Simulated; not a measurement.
# CH₇OSi₂ radical: single points with varied inputs

How do the results and run time of CH₇OSi₂ radical respond when the settings are drawn wide?

Computed with an electronic-structure code, Gaussian basis. Level: the settings change from run to run.

### Step 1. The molecule

The geometry comes from an earlier relaxation with PBE0-D4 in a triple-zeta def2 set; it is a stationary point, not always the lowest conformer.

SMILES `CO[SiH][SiH3]`, 11 atoms, charge 0, spin multiplicity 2.

Atoms are counted from 1 here; the program's logs count them from 0.

Bond lengths: C1–O2 1.409 Å, C1–H5 1.096 Å, C1–H6 1.095 Å, C1–H7 1.091 Å, O2–Si3 1.649 Å, Si3–Si4 2.335 Å, Si3–H8 1.501 Å, Si4–H9 1.486 Å, Si4–H10 1.490 Å, Si4–H11 1.488 Å. Angles: O2–C1–H5 111.6°, O2–C1–H6 110.8°, O2–C1–H7 108.3°, H5–C1–H6 108.7°, H5–C1–H7 108.7°, H6–C1–H7 108.6°, C1–O2–Si3 124.3°, O2–Si3–Si4 108.5°, O2–Si3–H8 108.7°, Si4–Si3–H8 113.7°, Si3–Si4–H9 109.5°, Si3–Si4–H10 113.5°, Si3–Si4–H11 107.4°, H9–Si4–H10 108.6°, H9–Si4–H11 108.9°, H10–Si4–H11 108.9°.

Coordinates:

```
C     0.4717    2.2024   -0.2212
O    -0.0320    0.9819    0.2708
Si   -0.4471   -0.3022   -0.6771
Si   -0.5392   -2.2134    0.6616
H     1.1817    2.0447   -1.0412
H    -0.3407    2.8435   -0.5784
H     0.9866    2.7138    0.5940
H     0.5354   -0.4031   -1.8078
H    -1.6044   -2.0501    1.6853
H     0.7447   -2.5154    1.3549
H    -0.8914   -3.3590   -0.2206
```

### Step 2. B2GP-PLYP/aug-cc-pVTZ

Set apart from the defaults: density fitting with cc-pVTZ-jkfit.

File in.yaml:

```yaml
crystal:
  periodic: [false, false, false]
  atoms:
    - {symbol: C, position_ang: [0.471696, 2.202439, -0.221220]}
    - {symbol: O, position_ang: [-0.032028, 0.981857, 0.270834]}
    - {symbol: Si, position_ang: [-0.447134, -0.302187, -0.677129]}
    - {symbol: Si, position_ang: [-0.539153, -2.213427, 0.661614]}
    - {symbol: H, position_ang: [1.181697, 2.044735, -1.041207]}
    - {symbol: H, position_ang: [-0.340665, 2.843505, -0.578351]}
    - {symbol: H, position_ang: [0.986604, 2.713779, 0.594046]}
    - {symbol: H, position_ang: [0.535432, -0.403147, -1.807805]}
    - {symbol: H, position_ang: [-1.604426, -2.050145, 1.685288]}
    - {symbol: H, position_ang: [0.744749, -2.515421, 1.354932]}
    - {symbol: H, position_ang: [-0.891369, -3.358988, -0.220602]}
basis:
  gaussian: {orbitals: aug-cc-pVTZ, fitting: {mean_field: cc-pVTZ-jkfit}}
magnetization: {spin_polarized: true, initial_magnetization: 1}
hamiltonian: {xc: {name: B2GP-PLYP}}
```

Run with:

```sh
$ dft run in.yaml --threads 2 --pin off --events-out ev --progress --plain --max-ram 22528MiB --backend cuda --devices 0, --max-vram 18GiB
```

The log of the run:

```text
Functional definition: B2GP-PLYP
  name "B2GP-PLYP"
  cite "Karton, Tarnopolsky, Lamère, Schatz & Martin, J. Phys. Chem. A 112, 12868 (2008) doi:10.1021/jp801805p"
  cite "Becke, Phys. Rev. A 38, 3098 (1988) doi:10.1103/PhysRevA.38.3098"
  cite "Lee, Yang & Parr, Phys. Rev. B 37, 785 (1988) doi:10.1103/PhysRevB.37.785"
  parameter a = 0.65
  parameter c = 0.36
  exchange = (1 - a)*b88_x + a*exact_x
  correlation = (1 - c)*lyp_c + c*(mp2_os + mp2_ss)
610 factors; integrals over basis functions are off by at most 7.3e-1 eV
mean field evaluation 1: about -18931.5933 eV, gradient 3.0e1 eV
mean field evaluation 2: about -18931.5914 eV, gradient 3.0e1 eV
mean field evaluation 4: about -18935.2532 eV, gradient 3.9e0 eV
mean field evaluation 8: about -18935.3346 eV, gradient 1.1e-1 eV
mean field evaluation 16: about -18935.3349 eV, gradient 5.1e-5 eV
mean field -18935.33494182 eV, -695.8607242808 hartree, gradient 3.4e-6 eV, S^2 0.756218; 0 other end points of the search recorded, 0 dependent functions left out
12 core orbitals not correlated: weight in the atoms' cores, before any rotation towards them, 1.000 or more for the frozen orbitals, at most 0.000 for the correlated occupied ones
reference -18935.33511099 eV, -695.8607304977 hartree; 13, 12 occupied and 328, 329 virtual orbitals, 610 factors
second order -20.57036226 eV of doubles, -0.00000000 eV of singles
Total energy: -18942.74044140 eV, -696.1328713709 hartree
```

Run time: 3.3 s. Hardware: 1 × H100 (card shared with other runs) with 2 threads of AMD EPYC 7R13, shared host; peak host memory 1.2 GiB.

⟨S²⟩ 0.756.

### Step 3. PBE0-DH/def2-TZVP

Set apart from the defaults: multiplicity 4, atoms shaken by 0.03 Å.

File in.yaml:

```yaml
crystal:
  periodic: [false, false, false]
  atoms:
    - {symbol: C, position_ang: [0.463560, 2.164457, -0.183975]}
    - {symbol: O, position_ang: [0.004966, 0.976227, 0.221976]}
    - {symbol: Si, position_ang: [-0.422447, -0.316995, -0.658229]}
    - {symbol: Si, position_ang: [-0.542731, -2.210083, 0.651841]}
    - {symbol: H, position_ang: [1.161854, 2.008163, -1.039886]}
    - {symbol: H, position_ang: [-0.393267, 2.824151, -0.583453]}
    - {symbol: H, position_ang: [0.992363, 2.669459, 0.590681]}
    - {symbol: H, position_ang: [0.579275, -0.411139, -1.807150]}
    - {symbol: H, position_ang: [-1.669254, -2.030011, 1.667279]}
    - {symbol: H, position_ang: [0.775403, -2.541189, 1.299037]}
    - {symbol: H, position_ang: [-0.890564, -3.358370, -0.205531]}
basis:
  gaussian: {orbitals: def2-TZVP}
magnetization: {spin_polarized: true, initial_magnetization: 3}
hamiltonian: {xc: {name: PBE0-DH}}
output: {forces: true}
```

Run with:

```sh
$ dft run in.yaml --threads 2 --pin off --events-out ev --progress --plain --max-ram 22528MiB --backend cpu
```

The log of the run:

```text
Functional definition: PBE0-DH
  name "PBE0-DH"
  cite "Brémond & Adamo, J. Chem. Phys. 135, 024106 (2011) doi:10.1063/1.3604569"
  cite "Perdew, Burke & Ernzerhof, Phys. Rev. Lett. 77, 3865 (1996) doi:10.1103/PhysRevLett.77.3865"
  parameter a = 1/2
  parameter c = 1/8
  exchange = (1 - a)*pbe_x + a*exact_x
  correlation = (1 - c)*pbe_c + c*(mp2_os + mp2_ss)
1192 factors; integrals over basis functions are off by at most 1.1e-3 eV
mean field evaluation 1: about -18928.6787 eV, gradient 3.4e1 eV
mean field evaluation 2: about -18928.8320 eV, gradient 3.4e1 eV
mean field evaluation 4: about -18933.5691 eV, gradient 9.3e0 eV
mean field evaluation 8: about -18934.0758 eV, gradient 1.2e0 eV
mean field evaluation 16: about -18934.1505 eV, gradient 2.9e-2 eV
mean field evaluation 32: about -18934.1507 eV, gradient 3.0e-5 eV
mean field -18934.15066878 eV, -695.8172030494 hartree, gradient 5.8e-6 eV, S^2 3.759066; 4 other end points of the search recorded, 0 dependent functions left out
12 core orbitals not correlated: weight in the atoms' cores, before any rotation towards them, 1.000 or more for the frozen orbitals, at most 0.000 for the correlated occupied ones
reference -18934.15069542 eV, -695.8172040286 hartree; 14, 11 occupied and 152, 155 virtual orbitals, 1192 factors
second order -20.86865312 eV of doubles, -0.00000000 eV of singles
the calculation of the forces begins
mean field evaluation 64: about -18934.1507 eV, gradient 5.8e-6 eV
Total energy: -18936.75927707 eV, -695.9130676357 hartree
Atom 0 at     0.463560     2.164457    -0.183975 Å, force    -0.150664     2.555255    -3.026655 eV/Å
Atom 1 at     0.004966     0.976227     0.221976 Å, force    -0.545327    -2.094297     1.205929 eV/Å
Atom 2 at    -0.422447    -0.316995    -0.658229 Å, force    -1.026753     0.344226    -0.651334 eV/Å
Atom 3 at    -0.542731    -2.210083     0.651841 Å, force     0.458957    -0.923809     1.011572 eV/Å
Atom 4 at     1.161854     2.008163    -1.039886 Å, force    -0.262316     0.497991     0.463127 eV/Å
Atom 5 at    -0.393267     2.824151    -0.583453 Å, force     1.296175    -0.738680     0.714342 eV/Å
Atom 6 at     0.992363     2.669459     0.590681 Å, force     0.252254     0.414996     0.663645 eV/Å
Atom 7 at     0.579275    -0.411139    -1.807150 Å, force     0.358678     0.061059     0.217890 eV/Å
Atom 8 at    -1.669254    -2.030011     1.667279 Å, force     0.122032    -0.010283    -0.326018 eV/Å
Atom 9 at     0.775403    -2.541189     1.299037 Å, force    -0.233816     0.242896    -0.182393 eV/Å
Atom 10 at    -0.890564    -3.358370    -0.205531 Å, force    -0.269221    -0.349355    -0.090105 eV/Å
Dipole moment:     0.160681     0.127372    -0.058526 e Å
```

Run time: 26 s. Hardware: 2 threads of AMD EPYC 7R13, shared host; peak memory 0.93 GiB.

Largest force 3.964 eV/Å, dipole 1.02 D, ⟨S²⟩ 3.759.

### Step 4. B2GP-PLYP/aug-pcseg-2

Options: charge +1, multiplicity 1, unrestricted orbitals.

File in.yaml:

```yaml
crystal:
  periodic: [false, false, false]
  atoms:
    - {symbol: C, position_ang: [0.471696, 2.202439, -0.221220]}
    - {symbol: O, position_ang: [-0.032028, 0.981857, 0.270834]}
    - {symbol: Si, position_ang: [-0.447134, -0.302187, -0.677129]}
    - {symbol: Si, position_ang: [-0.539153, -2.213427, 0.661614]}
    - {symbol: H, position_ang: [1.181697, 2.044735, -1.041207]}
    - {symbol: H, position_ang: [-0.340665, 2.843505, -0.578351]}
    - {symbol: H, position_ang: [0.986604, 2.713779, 0.594046]}
    - {symbol: H, position_ang: [0.535432, -0.403147, -1.807805]}
    - {symbol: H, position_ang: [-1.604426, -2.050145, 1.685288]}
    - {symbol: H, position_ang: [0.744749, -2.515421, 1.354932]}
    - {symbol: H, position_ang: [-0.891369, -3.358988, -0.220602]}
basis:
  gaussian: {orbitals: aug-pcseg-2}
total_charge: 1
magnetization: {spin_polarized: true, initial_magnetization: 0}
hamiltonian: {xc: {name: B2GP-PLYP}}
output: {forces: true}
```

Run with:

```sh
$ dft run in.yaml --threads 2 --pin off --events-out ev --progress --plain --max-ram 22528MiB --backend cuda --devices 0, --max-vram 18GiB
```

The log of the run:

```text
Functional definition: B2GP-PLYP
  name "B2GP-PLYP"
  cite "Karton, Tarnopolsky, Lamère, Schatz & Martin, J. Phys. Chem. A 112, 12868 (2008) doi:10.1021/jp801805p"
  cite "Becke, Phys. Rev. A 38, 3098 (1988) doi:10.1103/PhysRevA.38.3098"
  cite "Lee, Yang & Parr, Phys. Rev. B 37, 785 (1988) doi:10.1103/PhysRevB.37.785"
  parameter a = 0.65
  parameter c = 0.36
  exchange = (1 - a)*b88_x + a*exact_x
  correlation = (1 - c)*lyp_c + c*(mp2_os + mp2_ss)
2156 factors; integrals over basis functions are off by at most 7.8e-4 eV
mean field evaluation 1: about -18918.8846 eV, gradient 4.7e1 eV
mean field evaluation 2: about -18918.9894 eV, gradient 4.7e1 eV
mean field evaluation 4: about -18927.5604 eV, gradient 8.9e0 eV
mean field evaluation 8: about -18927.8928 eV, gradient 4.7e-1 eV
mean field evaluation 16: about -18927.8947 eV, gradient 2.5e-4 eV
mean field -18927.89469917 eV, -695.5873004068 hartree, gradient 8.2e-6 eV, S^2 0.000000; 0 other end points of the search recorded, 0 dependent functions left out
12 core orbitals not correlated: weight in the atoms' cores, before any rotation towards them, 1.000 or more for the frozen orbitals, at most 0.000 for the correlated occupied ones
reference -18927.89485419 eV, -695.5873061036 hartree; 12, 12 occupied and 329, 329 virtual orbitals, 2156 factors
second order -20.06409848 eV of doubles, -0.00000000 eV of singles
the calculation of the forces begins
Total energy: -18935.11792965 eV, -695.8527492306 hartree
Atom 0 at     0.471696     2.202439    -0.221220 Å, force     0.852403     1.666901    -0.495563 eV/Å
Atom 1 at    -0.032028     0.981857     0.270834 Å, force    -1.661615    -2.036816    -1.296434 eV/Å
Atom 2 at    -0.447134    -0.302187    -0.677129 Å, force     2.876801     0.818339     1.607395 eV/Å
Atom 3 at    -0.539153    -2.213427     0.661614 Å, force    -1.273858    -1.661373     1.019164 eV/Å
Atom 4 at     1.181697     2.044735    -1.041207 Å, force    -0.204816    -0.052234     0.230868 eV/Å
Atom 5 at    -0.340665     2.843505    -0.578351 Å, force     0.159484    -0.251980     0.237063 eV/Å
Atom 6 at     0.986604     2.713779     0.594046 Å, force    -0.188759    -0.223301    -0.144324 eV/Å
Atom 7 at     0.535432    -0.403147    -1.807805 Å, force    -0.919996     0.442832    -0.308218 eV/Å
Atom 8 at    -1.604426    -2.050145     1.685288 Å, force     0.212599     0.200901    -0.313141 eV/Å
Atom 9 at     0.744749    -2.515421     1.354932 Å, force     0.028126     0.647100    -0.484314 eV/Å
Atom 10 at    -0.891369    -3.358988    -0.220602 Å, force     0.119631     0.449631    -0.052496 eV/Å
Dipole moment:    -0.119338     0.083660    -0.507730 e Å
```

It took 10 s on 1 × H100 (card shared with other runs) with 2 threads of AMD EPYC 7R13, shared host; peak host memory 2.3 GiB.

Largest force 3.395 eV/Å, ⟨S²⟩ 0.000.

### Step 5. HF/cc-pVDZ

This run has finite nuclei, relativity set to scalar, high accuracy.

Edit in.yaml of step 4 so:

```diff
@@ -15,6 +15,6 @@
 basis:
-  gaussian: {orbitals: aug-pcseg-2}
-total_charge: 1
-magnetization: {spin_polarized: true, initial_magnetization: 0}
-hamiltonian: {xc: {name: B2GP-PLYP}}
+  gaussian: {orbitals: cc-pVDZ, nuclear_model: gaussian}
+magnetization: {spin_polarized: true, initial_magnetization: 1}
+hamiltonian: {xc: {name: HF}, pseudopotentials: {relativity: scalar}}
+accuracy: high
 output: {forces: true}
```

Run with:

```sh
$ dft run in.yaml --threads 2 --pin off --events-out ev --progress --plain --max-ram 22528MiB --backend cpu
```

The log of the run:

```text
Functional definition: HF
  name "HF"
  cite "Fock, Z. Phys. 61, 126 (1930) doi:10.1007/BF01340294"
  parent pbe
  exchange = exact_x
  correlation = 0
2376 factors; integrals over basis functions are off by at most 4.0e-9 eV
mean field evaluation 1: about -18930.8595 eV, gradient 2.1e1 eV
mean field evaluation 2: about -18930.9608 eV, gradient 2.1e1 eV
mean field evaluation 4: about -18933.5220 eV, gradient 3.0e0 eV
mean field evaluation 8: about -18933.6142 eV, gradient 2.7e-1 eV
mean field evaluation 16: about -18933.6164 eV, gradient 1.9e-8 eV
mean field -18933.61636141 eV, -695.7975676156 hartree, gradient 1.7e-8 eV, S^2 0.757222; 0 other end points of the search recorded, 0 dependent functions left out
the calculation of the forces begins
reference -18933.61636141 eV, -695.7975676156 hartree; 25, 24 occupied and 74, 75 virtual orbitals, 2376 factors
Total energy: -18933.61636141 eV, -695.7975676156 hartree
Relativity: scalar
Atom 0 at     0.471696     2.202439    -0.221220 Å, force    -0.038236    -0.010982     0.144127 eV/Å
Atom 1 at    -0.032028     0.981857     0.270834 Å, force     0.342200     0.883264     0.276201 eV/Å
Atom 2 at    -0.447134    -0.302187    -0.677129 Å, force    -0.157656    -0.426683    -0.676802 eV/Å
Atom 3 at    -0.539153    -2.213427     0.661614 Å, force    -0.030053    -0.302024     0.174504 eV/Å
Atom 4 at     1.181697     2.044735    -1.041207 Å, force    -0.055987     0.008922     0.082981 eV/Å
Atom 5 at    -0.340665     2.843505    -0.578351 Å, force     0.054341    -0.052949     0.024646 eV/Å
Atom 6 at     0.986604     2.713779     0.594046 Å, force    -0.044451    -0.042973    -0.071821 eV/Å
Atom 7 at     0.535432    -0.403147    -1.807805 Å, force    -0.055202    -0.038079     0.053512 eV/Å
Atom 8 at    -1.604426    -2.050145     1.685288 Å, force    -0.004197    -0.001428     0.005157 eV/Å
Atom 9 at     0.744749    -2.515421     1.354932 Å, force    -0.010847     0.024295    -0.031495 eV/Å
Atom 10 at    -0.891369    -3.358988    -0.220602 Å, force     0.000087    -0.041363     0.018991 eV/Å
Dipole moment:     0.065940     0.204368    -0.174356 e Å
```

Wall time 3.9 s (2 threads of AMD EPYC 7R13, shared host).

Largest force 0.987 eV/Å, dipole 1.33 D, ⟨S²⟩ 0.757.

### Step 6. HSE06/def2-SVP

This run has charge -1, multiplicity 1, D3(BJ) with three-body dispersion.

Edit in.yaml of step 5 so:

```diff
@@ -15,6 +15,5 @@
 basis:
-  gaussian: {orbitals: cc-pVDZ, nuclear_model: gaussian}
-magnetization: {spin_polarized: true, initial_magnetization: 1}
-hamiltonian: {xc: {name: HF}, pseudopotentials: {relativity: scalar}}
-accuracy: high
+  gaussian: {orbitals: def2-SVP}
+total_charge: -1
+hamiltonian: {xc: {name: HSE06}, dispersion: d3bjatm}
 output: {forces: true}
```

Same command.

The log of the run:

```text
Functional definition: HSE06
  name "HSE06"
  cite "Heyd, Scuseria & Ernzerhof, J. Chem. Phys. 118, 8207 (2003) doi:10.1063/1.1564060"
  cite "Krukau, Vydrov, Izmaylov & Scuseria, J. Chem. Phys. 125, 224106 (2006) doi:10.1063/1.2404663"
  cite "Heyd & Scuseria, J. Chem. Phys. 120, 7274 (2004) doi:10.1063/1.1668634"
  cite "Ernzerhof & Perdew, J. Chem. Phys. 109, 3313 (1998) doi:10.1063/1.476928"
  cite "Perdew, Burke & Ernzerhof, Phys. Rev. Lett. 77, 3865 (1996) doi:10.1103/PhysRevLett.77.3865"
  parent pbe
  parameter a = 0.25
  parameter omega = 0.11/bohr
  # The whole range is PBE's own exchange, as in plane waves. The composition of these papers is wPBEh.
  exchange = pbe_x - a*pbe_x_sr(omega) + a*exact_x_sr(omega)
  correlation = pbe_c
969 factors; integrals over basis functions are off by at most 1.2e-3 eV
102 factors; integrals over basis functions are off by at most 6.7e-7 eV
mean field evaluation 1: about -18933.5804 eV, gradient 1.8e1 eV
mean field evaluation 2: about -18934.1140 eV, gradient 1.3e1 eV
mean field evaluation 4: about -18934.5687 eV, gradient 4.9e-1 eV
mean field evaluation 8: about -18934.6866 eV, gradient 1.1e-1 eV
mean field evaluation 16: about -18934.6867 eV, gradient 1.5e-5 eV
mean field -18934.68666272 eV, -695.8369004635 hartree, gradient 1.5e-5 eV, S^2 0.000000; 0 other end points of the search recorded, 0 dependent functions left out
the calculation of the forces begins
reference -18934.68670263 eV, -695.8369019300 hartree; 25, 25 occupied and 74, 74 virtual orbitals, 969 factors
Total energy: -18934.84891846 eV, -695.8428632518 hartree
Atom 0 at     0.471696     2.202439    -0.221220 Å, force    -0.750509    -1.833224     0.745927 eV/Å
Atom 1 at    -0.032028     0.981857     0.270834 Å, force     1.848120     2.753639     1.420529 eV/Å
Atom 2 at    -0.447134    -0.302187    -0.677129 Å, force    -3.380935    -1.356921    -2.022724 eV/Å
Atom 3 at    -0.539153    -2.213427     0.661614 Å, force     0.970041     1.241382    -0.842044 eV/Å
Atom 4 at     1.181697     2.044735    -1.041207 Å, force     0.318443     0.058579    -0.359863 eV/Å
Atom 5 at    -0.340665     2.843505    -0.578351 Å, force    -0.323287     0.397855    -0.318541 eV/Å
Atom 6 at     0.986604     2.713779     0.594046 Å, force     0.262445     0.369875     0.274103 eV/Å
Atom 7 at     0.535432    -0.403147    -1.807805 Å, force     1.061734    -0.324947     0.077069 eV/Å
Atom 8 at    -1.604426    -2.050145     1.685288 Å, force    -0.168295    -0.126313     0.321252 eV/Å
Atom 9 at     0.744749    -2.515421     1.354932 Å, force     0.240891    -0.799479     0.753721 eV/Å
Atom 10 at    -0.891369    -3.358988    -0.220602 Å, force    -0.078646    -0.380446    -0.049428 eV/Å
Dipole moment:     0.428090     0.488783     0.281200 e Å
```

Run time: 1.7 s. Hardware: 2 threads of AMD EPYC 7R13, shared host.

Largest force 4.167 eV/Å.

### Step 7. B2GP-PLYP/def2-TZVPP

This run has charge +1, multiplicity 1.

Edit in.yaml of step 6 so:

```diff
@@ -15,5 +15,5 @@
 basis:
-  gaussian: {orbitals: def2-SVP}
-total_charge: -1
-hamiltonian: {xc: {name: HSE06}, dispersion: d3bjatm}
+  gaussian: {orbitals: def2-TZVPP}
+total_charge: 1
+hamiltonian: {xc: {name: B2GP-PLYP}}
 output: {forces: true}
```

Same command.

The log of the run:

```text
Functional definition: B2GP-PLYP
  name "B2GP-PLYP"
  cite "Karton, Tarnopolsky, Lamère, Schatz & Martin, J. Phys. Chem. A 112, 12868 (2008) doi:10.1021/jp801805p"
  cite "Becke, Phys. Rev. A 38, 3098 (1988) doi:10.1103/PhysRevA.38.3098"
  cite "Lee, Yang & Parr, Phys. Rev. B 37, 785 (1988) doi:10.1103/PhysRevB.37.785"
  parameter a = 0.65
  parameter c = 0.36
  exchange = (1 - a)*b88_x + a*exact_x
  correlation = (1 - c)*lyp_c + c*(mp2_os + mp2_ss)
1408 factors; integrals over basis functions are off by at most 7.9e-4 eV
mean field evaluation 1: about -18919.3379 eV, gradient 6.5e1 eV
mean field evaluation 2: about -18919.5292 eV, gradient 6.5e1 eV
mean field evaluation 4: about -18927.5156 eV, gradient 1.2e1 eV
mean field evaluation 8: about -18927.8031 eV, gradient 6.6e-1 eV
mean field evaluation 16: about -18927.8049 eV, gradient 3.6e-4 eV
mean field -18927.80491625 eV, -695.5840009454 hartree, gradient 3.5e-6 eV, S^2 0.000000; 0 other end points of the search recorded, 0 dependent functions left out
12 core orbitals not correlated: weight in the atoms' cores, before any rotation towards them, 1.000 or more for the frozen orbitals, at most 0.000 for the correlated occupied ones
reference -18927.80506038 eV, -695.5840062421 hartree; 12, 12 occupied and 220, 220 virtual orbitals, 1408 factors
second order -20.14803142 eV of doubles, -0.00000000 eV of singles
the calculation of the forces begins
Total energy: -18935.05835170 eV, -695.8505597813 hartree
Atom 0 at     0.471696     2.202439    -0.221220 Å, force     0.848667     1.648619    -0.501520 eV/Å
Atom 1 at    -0.032028     0.981857     0.270834 Å, force    -1.671054    -2.034787    -1.281468 eV/Å
Atom 2 at    -0.447134    -0.302187    -0.677129 Å, force     2.889715     0.822708     1.608073 eV/Å
Atom 3 at    -0.539153    -2.213427     0.661614 Å, force    -1.271529    -1.645844     1.007915 eV/Å
Atom 4 at     1.181697     2.044735    -1.041207 Å, force    -0.194150    -0.056275     0.216550 eV/Å
Atom 5 at    -0.340665     2.843505    -0.578351 Å, force     0.143856    -0.242240     0.231990 eV/Å
Atom 6 at     0.986604     2.713779     0.594046 Å, force    -0.179787    -0.216202    -0.127480 eV/Å
Atom 7 at     0.535432    -0.403147    -1.807805 Å, force    -0.923085     0.438817    -0.312184 eV/Å
Atom 8 at    -1.604426    -2.050145     1.685288 Å, force     0.208649     0.198120    -0.308214 eV/Å
Atom 9 at     0.744749    -2.515421     1.354932 Å, force     0.030368     0.642430    -0.480944 eV/Å
Atom 10 at    -0.891369    -3.358988    -0.220602 Å, force     0.118351     0.444653    -0.052717 eV/Å
Dipole moment:    -0.118638     0.089836    -0.506726 e Å
```

Run time: 16 s. Hardware: 2 threads of AMD EPYC 7R13, shared host; peak memory 0.77 GiB.

Largest force 3.408 eV/Å.

(Part 1 of 2 ends here.)
